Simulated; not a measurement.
**GeSb2Te4: Zn on a Ge site**

Aim: put Zn on a Ge site into a supercell of GeSb2Te4 (R3m host), relax it, and see where its spin, its levels and any extra charge sit.

Computed with an electronic-structure code (DFT PBE, scalar-relativistic, plane waves, PAW, unless a step's input says otherwise).

## 1. The starting structure

It takes space group R3m (No. 160, trigonal). Conventional cell: a = 4.309 Å, b = 4.309 Å, c = 41.691 Å, α = 90.00°, β = 90.00°, γ = 120.00°. Ge (site symmetry 3m) is surrounded by 6 Te at 2.86 to 3.32 Å. Sb (site symmetry 3m) has 6 Te at 3.02 to 3.21 Å in its first shell of neighbours. Around Sb (site symmetry 3m) lie 6 Te at 3.03 to 3.16 Å. Te (site symmetry 3m) is surrounded by 3 Ge at 2.86 Å. Around Te (site symmetry 3m) lie 3 Sb at 3.02 Å. Around Te (site symmetry 3m) lie 6 Sb at 3.16 to 3.21 Å. Te (site symmetry 3m) is surrounded by 3 Sb at 3.03 Å and 3 Ge at 3.32 Å.

Coordinates:

```cif
data_structure
_symmetry_space_group_name_H-M 'R3m:H'
_symmetry_Int_Tables_number 160
_cell_length_a 4.3095
_cell_length_b 4.3095
_cell_length_c 41.6912
_cell_angle_alpha 90.000
_cell_angle_beta 90.000
_cell_angle_gamma 120.000
_cell_volume 670.53
loop_
_atom_site_label
_atom_site_type_symbol
_atom_site_symmetry_multiplicity
_atom_site_Wyckoff_symbol
_atom_site_fract_x
_atom_site_fract_y
_atom_site_fract_z
_atom_site_occupancy
Ge1 Ge 3 a 0.66667 0.33333 0.76288 1
Sb1 Sb 3 a 0.66667 0.33333 0.90680 1
Sb2 Sb 3 a 0.33333 0.66667 0.66868 1
Te1 Te 3 a 0.33333 0.66667 0.79690 1
Te2 Te 3 a 0.00000 0.00000 0.86583 1
Te3 Te 3 a 0.33333 0.66667 0.95530 1
Te4 Te 3 a 0.00000 0.00000 0.71028 1
```

The runs take a perfect supercell of 56 atoms; the defect goes to fractional position (0.572, 0.289, 0.857).

## 2. The perfect supercell

input.yaml

```yaml
crystal:
  lattice:
    - [8.61892, 0.0, -1.0e-06]
    - [-2.15473, -1.244034, -13.897081]
    - [0.0, 14.928408, -1.0e-06]
  atoms:
    - { symbol: Ge, position: [0.572158, 0.288631, 0.857386] }
    - { symbol: Ge, position: [0.322158, 0.288631, 0.607386] }
    - { symbol: Ge, position: [0.072158, 0.288631, 0.357386] }
    - { symbol: Ge, position: [0.822158, 0.288631, 0.107386] }
    - { symbol: Ge, position: [0.072158, 0.288631, 0.857386] }
    - { symbol: Ge, position: [0.822158, 0.288631, 0.607386] }
    - { symbol: Ge, position: [0.572158, 0.288631, 0.357386] }
    - { symbol: Ge, position: [0.322158, 0.288631, 0.107386] }
    - { symbol: Sb, position: [0.680104, 0.720416, 0.893368] }
    - { symbol: Sb, position: [0.430104, 0.720416, 0.643368] }
    - { symbol: Sb, position: [0.180104, 0.720416, 0.393368] }
    - { symbol: Sb, position: [0.930104, 0.720416, 0.143368] }
    - { symbol: Sb, position: [0.180104, 0.720416, 0.893368] }
    - { symbol: Sb, position: [0.930104, 0.720416, 0.643368] }
    - { symbol: Sb, position: [0.680104, 0.720416, 0.393368] }
    - { symbol: Sb, position: [0.430104, 0.720416, 0.143368] }
    - { symbol: Sb, position: [0.251509, 0.006036, 0.750503] }
    - { symbol: Sb, position: [0.001509, 0.006036, 0.500503] }
    - { symbol: Sb, position: [0.751509, 0.006036, 0.250503] }
    - { symbol: Sb, position: [0.501509, 0.006036, 0.000503] }
    - { symbol: Sb, position: [0.751509, 0.006036, 0.750503] }
    - { symbol: Sb, position: [0.501509, 0.006036, 0.500503] }
    - { symbol: Sb, position: [0.251509, 0.006036, 0.250503] }
    - { symbol: Sb, position: [0.001509, 0.006036, 0.000503] }
    - { symbol: Te, position: [0.347673, 0.390692, 0.782558] }
    - { symbol: Te, position: [0.097673, 0.390692, 0.532558] }
    - { symbol: Te, position: [0.847673, 0.390692, 0.282558] }
    - { symbol: Te, position: [0.597673, 0.390692, 0.032558] }
    - { symbol: Te, position: [0.847673, 0.390692, 0.782558] }
    - { symbol: Te, position: [0.597673, 0.390692, 0.532558] }
    - { symbol: Te, position: [0.347673, 0.390692, 0.282558] }
    - { symbol: Te, position: [0.097673, 0.390692, 0.032558] }
    - { symbol: Te, position: [0.899377, 0.597507, 0.966459] }
    - { symbol: Te, position: [0.649377, 0.597507, 0.716459] }
    - { symbol: Te, position: [0.399377, 0.597507, 0.466459] }
    - { symbol: Te, position: [0.149377, 0.597507, 0.216459] }
    - { symbol: Te, position: [0.399377, 0.597507, 0.966459] }
    - { symbol: Te, position: [0.149377, 0.597507, 0.716459] }
    - { symbol: Te, position: [0.899377, 0.597507, 0.466459] }
    - { symbol: Te, position: [0.649377, 0.597507, 0.216459] }
    - { symbol: Te, position: [0.466473, 0.865892, 0.822158] }
    - { symbol: Te, position: [0.216473, 0.865892, 0.572158] }
    - { symbol: Te, position: [0.966473, 0.865892, 0.322158] }
    - { symbol: Te, position: [0.716473, 0.865892, 0.072158] }
    - { symbol: Te, position: [0.966473, 0.865892, 0.822158] }
    - { symbol: Te, position: [0.716473, 0.865892, 0.572158] }
    - { symbol: Te, position: [0.466473, 0.865892, 0.322158] }
    - { symbol: Te, position: [0.216473, 0.865892, 0.072158] }
    - { symbol: Te, position: [0.78271, 0.130839, 0.92757] }
    - { symbol: Te, position: [0.53271, 0.130839, 0.67757] }
    - { symbol: Te, position: [0.28271, 0.130839, 0.42757] }
    - { symbol: Te, position: [0.03271, 0.130839, 0.17757] }
    - { symbol: Te, position: [0.282709, 0.130837, 0.92757] }
    - { symbol: Te, position: [0.032709, 0.130837, 0.67757] }
    - { symbol: Te, position: [0.782709, 0.130837, 0.42757] }
    - { symbol: Te, position: [0.532709, 0.130837, 0.17757] }
basis:
  ecutwfc: 420
  fft_grid_basis: typed
kpoints:
  mp_grid: { grid: [2, 1, 1] }
hamiltonian:
  xc: pbe
  pseudopotentials: { kind: paw }
scf:
  occupations: { method: gaussian, width: 0.05 }
output:
  forces: true
  stress: false
  eigenvalues: true
  bader: false
  write_density: true
  volumetric_format: npy
```

The run is started by

```sh
$ dft run input.yaml --threads 8 --pin off --max-ram 16384MiB --backend cpu --events-out ev --progress --plain --runs-dir out
```

Standard output, shortened:

```text
Warning: the atoms were moved onto the symmetric positions of the space group found under crystal.symmetry.tolerance 1.0e-5 (fractional; no operation is sought that the atoms, as they stand in a round, miss by more than twice it, and no atom is moved by as much as it), and the run uses [...]
Warning: RAYON_NUM_THREADS=8 ignored (pool sized by the plan → 8); use --threads N
[...]
Pseudopotentials: kind: paw
Pseudopotential: Ge, paw, valence charge 14, recommended cutoff 420 eV (normal), Ge.paw
Pseudopotential: Sb, paw, valence charge 15, recommended cutoff 420 eV (normal), Sb.paw
Pseudopotential: Te, paw, valence charge 16, recommended cutoff 420 eV (normal), Te.paw
Functional definition: PBE
[...]
Crystal: 56 atoms, lattice volume = 1788.092 Å³
[...]
k-points: 2
[...]
SCF iter   1: F=—  HF=-361476.331259 eV  |F-HF|=—  |Δ(HF+E_count)|=         —  Δρ=1.73e-3  dr2=1.25e-1  ethr=1.77e-3  ⟨swp⟩=6.0  Hψ=3811  notcnv=0  defer=14
[...]
SCF iter  10: F=-361476.283179 eV  HF=-361476.283179 eV  |F-HF|=1.48e-8  |Δ(HF+E_count)|=   1.12e-7  Δρ=9.08e-7  dr2=2.26e-8  ethr=1.16e-11  ⟨swp⟩=11.0  Hψ=4555  notcnv=0
[...]
SCF converged after 10 iterations
Free energy (F): -361476.283179 eV
[...]
E sigma→0 (E₀):  -361476.283179 eV
Fermi energy:    8.887220 eV
[...]
--- Forces (eV/Å), atoms counted from 1 ---
  atom   1  Ge     0.01583950    -0.03312005    -0.06033517
  atom   2  Ge     0.01583950    -0.03312005    -0.06033517
  atom   3  Ge     0.01583950    -0.03312005    -0.06033517
  atom   4  Ge     0.01583950    -0.03312005    -0.06033517
  atom   5  Ge     0.01583950    -0.03312005    -0.06033517
  atom   6  Ge     0.01583950    -0.03312005    -0.06033517
  atom   7  Ge     0.01583950    -0.03312005    -0.06033517
  atom   8  Ge     0.01583950    -0.03312005    -0.06033517
[...]
--- Band table (eV) ---
[...]
```

It took 26 s on 8 threads of Arm Neoverse V2, shared host; peak memory 7.7 GiB.

## 3. Relaxing the defect cell


Edit input.yaml of step 2 so:

```diff
@@ -6,3 +6,3 @@
   atoms:
-    - { symbol: Ge, position: [0.572158, 0.288631, 0.857386] }
+    - { symbol: Zn, position: [0.5657030761, 0.2867893022, 0.8622292103], spin: 0.5 }
     - { symbol: Ge, position: [0.322158, 0.288631, 0.607386] }
@@ -30,7 +30,7 @@
     - { symbol: Sb, position: [0.001509, 0.006036, 0.000503] }
-    - { symbol: Te, position: [0.347673, 0.390692, 0.782558] }
+    - { symbol: Te, position: [0.3487654086, 0.3936176385, 0.7888438225], spin: 0.5 }
     - { symbol: Te, position: [0.097673, 0.390692, 0.532558] }
     - { symbol: Te, position: [0.847673, 0.390692, 0.282558] }
-    - { symbol: Te, position: [0.597673, 0.390692, 0.032558] }
-    - { symbol: Te, position: [0.847673, 0.390692, 0.782558] }
+    - { symbol: Te, position: [0.5964400709, 0.3915193026, 0.0300343956], spin: 0.5 }
+    - { symbol: Te, position: [0.8509037629, 0.3867291073, 0.7837364259], spin: 0.5 }
     - { symbol: Te, position: [0.597673, 0.390692, 0.532558] }
@@ -62,2 +62,4 @@
     - { symbol: Te, position: [0.532709, 0.130837, 0.17757] }
+magnetization:
+  spin_polarized: true
 basis:
@@ -75,5 +77,10 @@
   stress: false
-  eigenvalues: true
+  eigenvalues: false
   bader: false
-  write_density: true
+  write_density: false
   volumetric_format: npy
+  populations: true
+relax:
+  adjacent_minimum: "off"
+  max_steps: 30
+  f_tol: 0.05
```

The run is started by

```sh
$ dft run input.yaml --threads 8 --pin off --max-ram 16384MiB --backend cpu --events-out ev --progress --plain --runs-dir out
```

Standard output:

```text
settings of this run that can trade accuracy for cost: output.eigenvalues: false. Do not mix this run's numbers with those of runs without the same settings; the input reference describes each key
Warning: RAYON_NUM_THREADS=8 ignored (pool sized by the plan → 8); use --threads N
Engine: dft, aarch64-unknown-linux-gnu
[... 1 set-up line as earlier in the session ...]
Pseudopotential: Zn, paw, valence charge 12, recommended cutoff 420 eV (normal), Zn.paw
[... 4 set-up lines as earlier in the session ...]
  parameter kappa = 0.804
  parameter beta = 0.06672455060314922
  exchange = pbe_x(kappa = kappa, mu = beta*pi^2/3)
  correlation = pbe_c(beta = beta)
Crystal: 56 atoms, lattice volume = 1788.092 Å³
Basis set: ecut = 420 eV, 34933 PW (Γ), exchange–correlation on 120×192×200 points (8 copies of the dense FFT grid, shifted against one another)
Bands: 519, of which v1, the nominal top of the filled ones, is band 431 counted from 1 (430 counted from 0)
Symmetry: 1 space group operations
Space group: P1 (ITA 1), of the structure as read, at distance tolerance 1.2e-4 Å
Magnetic group: BNS 1.1 (UNI 1), of the structure as read, at distance tolerance 1.2e-4 Å
k-points: 2
Non-local potential: Zn, projectors of the file, l = 0: 2, l = 1: 2, l = 2: 3, l = 3: 1
Non-local potential: Ge, projectors of the file, l = 0: 2, l = 1: 2, l = 2: 3, l = 3: 1
Non-local potential: Sb, projectors of the file, l = 0: 2, l = 1: 2, l = 2: 2, l = 3: 2
Non-local potential: Te, projectors of the file, l = 0: 2, l = 1: 2, l = 2: 2, l = 3: 2
PAW form: soft (Blöchl's): semilocal exchange-correlation on the pseudo side does not see the compensation charge
PAW one-centre angular grid: Zn, 590 points (default); XC on 64 Gauss nodes
PAW one-centre angular grid: Ge, 590 points (default); XC on 64 Gauss nodes
PAW one-centre angular grid: Sb, 590 points (default); XC on 64 Gauss nodes
PAW one-centre angular grid: Te, 590 points (default); XC on 64 Gauss nodes
Initial density: superposition of atomic densities (chi_scale 0.1, normalization cell, long waves kept (reshape's long-wave potential 0.20 eV rms))
Starting moments: Σ|m| = 2 μB on 4 of 56 sites
Initial wavefunctions: pseudopotential atomic-orbital guess
Functional: x = pbe(κ = 0.804, μ = 0.2195149727645171), c = pbe(β = 0.06672455060314922)
iter 1 solved again at ethr=3.08e-3 eV; its pass at ethr=3.10e-3 eV (dr2=2.65e1 eV) is discarded
SCF iter   1: F=—  HF=-360503.038824 eV  |F-HF|=—  |Δ(HF+E_count)|=         —  Δρ=1.31e-2 (↑9.93e-3 ↓1.31e-2)  dr2=2.65e1  dr2_m=9.63e-1  M=0.000 μB ∫|m|=0.248 μB  β_m=0.30  ethr=3.08e-3  ⟨swp⟩=2.5  Hψ=10098  notcnv=0
preconditioner: auto → Resta (q_TF=auto, 2.416 Å⁻¹)  ε∞=4.5  [insulator: Δε(μ)=0.252 eV  Ē_g=8.318 eV  σ=0.050 eV  W_gap=1.00  n_scr=430 (ndim 8)  ℏωp=15.5 eV  f_vac=0.008  D(μ)=0.02/eV (n_scr^D=0)  ε∞_Penn≈4.5]
spin=Collinear: Resta preconditioning applied to the charge; magnetization (m = ρ↑ − ρ↓) channel mixes plain (no charge-response kernel on spin).
SCF iter   2: F=—  HF=-360500.620174 eV  |F-HF|=—  |Δ(HF+E_count)|=    2.42e0  Δρ=8.43e-3 (↑7.32e-3 ↓8.43e-3)  dr2=3.72e0  dr2_m=4.76e-1  M=0.000 μB ∫|m|=0.192 μB  β_m=0.30  ethr=3.07e-3  ⟨swp⟩=2.0  Hψ=5026  notcnv=0  defer=54
SCF iter   3: F=—  HF=-360500.241260 eV  |F-HF|=—  |Δ(HF+E_count)|=   3.79e-1  Δρ=5.70e-3 (↑5.14e-3 ↓5.70e-3)  dr2=1.24e0  dr2_m=2.40e-1  M=0.000 μB ∫|m|=0.149 μB  β_m=0.30  ethr=4.31e-4  ⟨swp⟩=2.0  Hψ=2290  notcnv=0  defer=318
SCF iter   4: F=—  HF=-360500.163205 eV  |F-HF|=—  |Δ(HF+E_count)|=   7.81e-2  Δρ=3.08e-3 (↑3.08e-3 ↓2.96e-3)  dr2=1.46e-1  dr2_m=1.20e-1  M=0.000 μB ∫|m|=0.117 μB  β_m=0.30  ethr=1.44e-4  ⟨swp⟩=3.2  Hψ=2580  notcnv=0  defer=330
[... 133 lines left out ...]
    - { symbol: Te, position: [0.5952653910266763, 0.38852026867863626, 0.5303414911173566] }
    - { symbol: Te, position: [0.34423409693633766, 0.38651268757018437, 0.2801834510929895] }
    - { symbol: Te, position: [0.09336662280143512, 0.3878627799982605, 0.030400717770645926] }
    - { symbol: Te, position: [0.9027214038003636, 0.5989182456119422, 0.9690505626431909] }
    - { symbol: Te, position: [0.6507032333905581, 0.5969577169768868, 0.7189025021522782] }
    - { symbol: Te, position: [0.4004476632200784, 0.5971797772682245, 0.47014269681716536] }
    - { symbol: Te, position: [0.15037057731105102, 0.594975731062411, 0.2188616961860096] }
    - { symbol: Te, position: [0.4018371975451145, 0.5969465194932542, 0.9692187144813615] }
    - { symbol: Te, position: [0.15123516224107872, 0.5995712448080156, 0.7179910576198008] }
    - { symbol: Te, position: [0.9002138207365814, 0.5957135078686452, 0.4688549143261686] }
    - { symbol: Te, position: [0.650980891003484, 0.5975042552751373, 0.21989171820012507] }
    - { symbol: Te, position: [0.467302102740495, 0.8659740764596942, 0.823529946054288] }
    - { symbol: Te, position: [0.21583662120147012, 0.8652691018529964, 0.5727426594234142] }
    - { symbol: Te, position: [0.9674872286744303, 0.8659727446915915, 0.3233481988324878] }
    - { symbol: Te, position: [0.716113764521398, 0.864187754054777, 0.07387766767463883] }
    - { symbol: Te, position: [0.9664053581376548, 0.8648741606601053, 0.8227528454843517] }
    - { symbol: Te, position: [0.7173621678466862, 0.8674909849718485, 0.5727265660135541] }
    - { symbol: Te, position: [0.46722626704823594, 0.8645695208213481, 0.32387501942128616] }
    - { symbol: Te, position: [0.21737399615482075, 0.8649064305776294, 0.07371129417345776] }
    - { symbol: Te, position: [0.7848950000579958, 0.1306870613127565, 0.9292242947931802] }
    - { symbol: Te, position: [0.5327757364991604, 0.13132321723835577, 0.6797039235760864] }
    - { symbol: Te, position: [0.28296735641702564, 0.130073138254765, 0.42776601551441107] }
    - { symbol: Te, position: [0.03292367039156936, 0.1292048636853668, 0.17734803851126216] }
    - { symbol: Te, position: [0.28259803309205317, 0.1299145268342343, 0.9282563556710484] }
    - { symbol: Te, position: [0.033504526548646496, 0.13005044577456887, 0.6775768763029384] }
    - { symbol: Te, position: [0.7818051874147102, 0.12958266601906274, 0.42732627748385965] }
    - { symbol: Te, position: [0.5326661887701145, 0.1296163245429786, 0.17777303976293923] }
--- Löwdin populations: 56 sites ---
  site symbol       q [e]    m [muB]
     0     Zn     10.9521     0.0000
     1     Ge     14.1168     0.0000
     2     Ge     14.1163    -0.0000
     3     Ge     14.1158    -0.0000
     4     Ge     14.1109    -0.0000
     5     Ge     14.1152    -0.0000
     6     Ge     14.1186     0.0000
     7     Ge     14.1122    -0.0000
     8     Sb     14.7330     0.0000
     9     Sb     14.7310     0.0000
    10     Sb     14.7358     0.0000
    11     Sb     14.7346     0.0000
    12     Sb     14.7328     0.0000
    13     Sb     14.7321     0.0000
    14     Sb     14.7368     0.0000
    15     Sb     14.7299     0.0000
    16     Sb     14.7264    -0.0000
    17     Sb     14.7281    -0.0000
    18     Sb     14.7228    -0.0000
    19     Sb     14.7274    -0.0000
    20     Sb     14.7325    -0.0000
    21     Sb     14.7179     0.0000
    22     Sb     14.7245    -0.0000
    23     Sb     14.7136     0.0000
    24     Te     16.2335    -0.0000
    25     Te     15.9414    -0.0000
    26     Te     15.9386     0.0000
    27     Te     16.2120    -0.0000
    28     Te     16.2297    -0.0000
    29     Te     15.9378     0.0000
    30     Te     15.9409     0.0000
    31     Te     15.9336     0.0000
    32     Te     16.0436    -0.0000
    33     Te     16.0548    -0.0000
    34     Te     16.0349    -0.0000
    35     Te     16.0453    -0.0000
    36     Te     16.0567    -0.0000
    37     Te     16.0202    -0.0000
    38     Te     16.0390    -0.0000
    39     Te     16.0379    -0.0000
    40     Te     16.1945    -0.0000
    41     Te     16.1865    -0.0000
    42     Te     16.1856    -0.0000
    43     Te     16.1909     0.0000
    44     Te     16.1879     0.0000
    45     Te     16.1851    -0.0000
    46     Te     16.1886    -0.0000
    47     Te     16.1874     0.0000
    48     Te     16.0392    -0.0000
    49     Te     16.0563    -0.0000
    50     Te     15.9970     0.0000
    51     Te     15.9977     0.0000
    52     Te     16.0506     0.0000
    53     Te     15.9959     0.0000
    54     Te     16.0004     0.0000
    55     Te     15.9982    -0.0000
  spilling = 0.002600 (of n_electrons = 862.000000)
settings of this run that can trade accuracy for cost: output.eigenvalues: false. Do not mix this run's numbers with those of runs without the same settings; the input reference describes each key
```

Wall time 5 min (8 threads of Arm Neoverse V2, shared host); peak memory 13 GiB.

```
step  energy from step 1 (eV)  largest force component (eV/Å)
   1                    0.000                           0.797
   2                   -0.224                           0.396
   3                   -0.320                           0.333
   4                   -0.394                           0.237
   5                   -0.441                           0.118
   6                   -0.451                           0.046
   7                   -0.451                           0.046
```

[end of part 1 of 3]
